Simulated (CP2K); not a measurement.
## HfB in CP2K: the effect of pseudo set

The system is HfB.

```
Hf B
1.0
     3.26683    0.00000    0.00000
     1.63342    2.82916    0.00000
     1.63342    0.94305    2.66736
Hf B
1 1
Direct
  0.50000 0.50000 0.50000
  0.00000 0.00000 0.00000
```

Alike in all runs:

- Program: CP2K 2026.2
- Task: band structure
- Functional: PBE
- Density cutoff: 6123 eV
- k mesh: 10 × 10 × 10
- Occupations: fermi-dirac, width 0.05 eV
- Spin: no spin polarisation

| pseudo set | pressure (GPa) |
| --- | --- |
| PBE | 29.4 |
| PADE | ? |
| BLYP | 29.2 |
| SCAN | 22.3 |
| PBE0 | 30.2 |

What does the run with pseudo set PADE give?

Pressure 14.7 GPa.

Caveats: the basis of atomic orbitals isn't converged, which shifts pressures, moduli and gaps; the pressure on the cell as given is tens of GPa (some runs); the potentials were made for another functional, which shifts forces and pressure (some runs).

Timing: 5 timed runs behind this (PBE band structure; inputs of 2 atoms) took 1.8 to 2 min of wall time each (median 1.8 min), on one thread of Intel Xeon Platinum 8259CL (Skylake/Cascade Lake). The hosts were shared with other jobs.
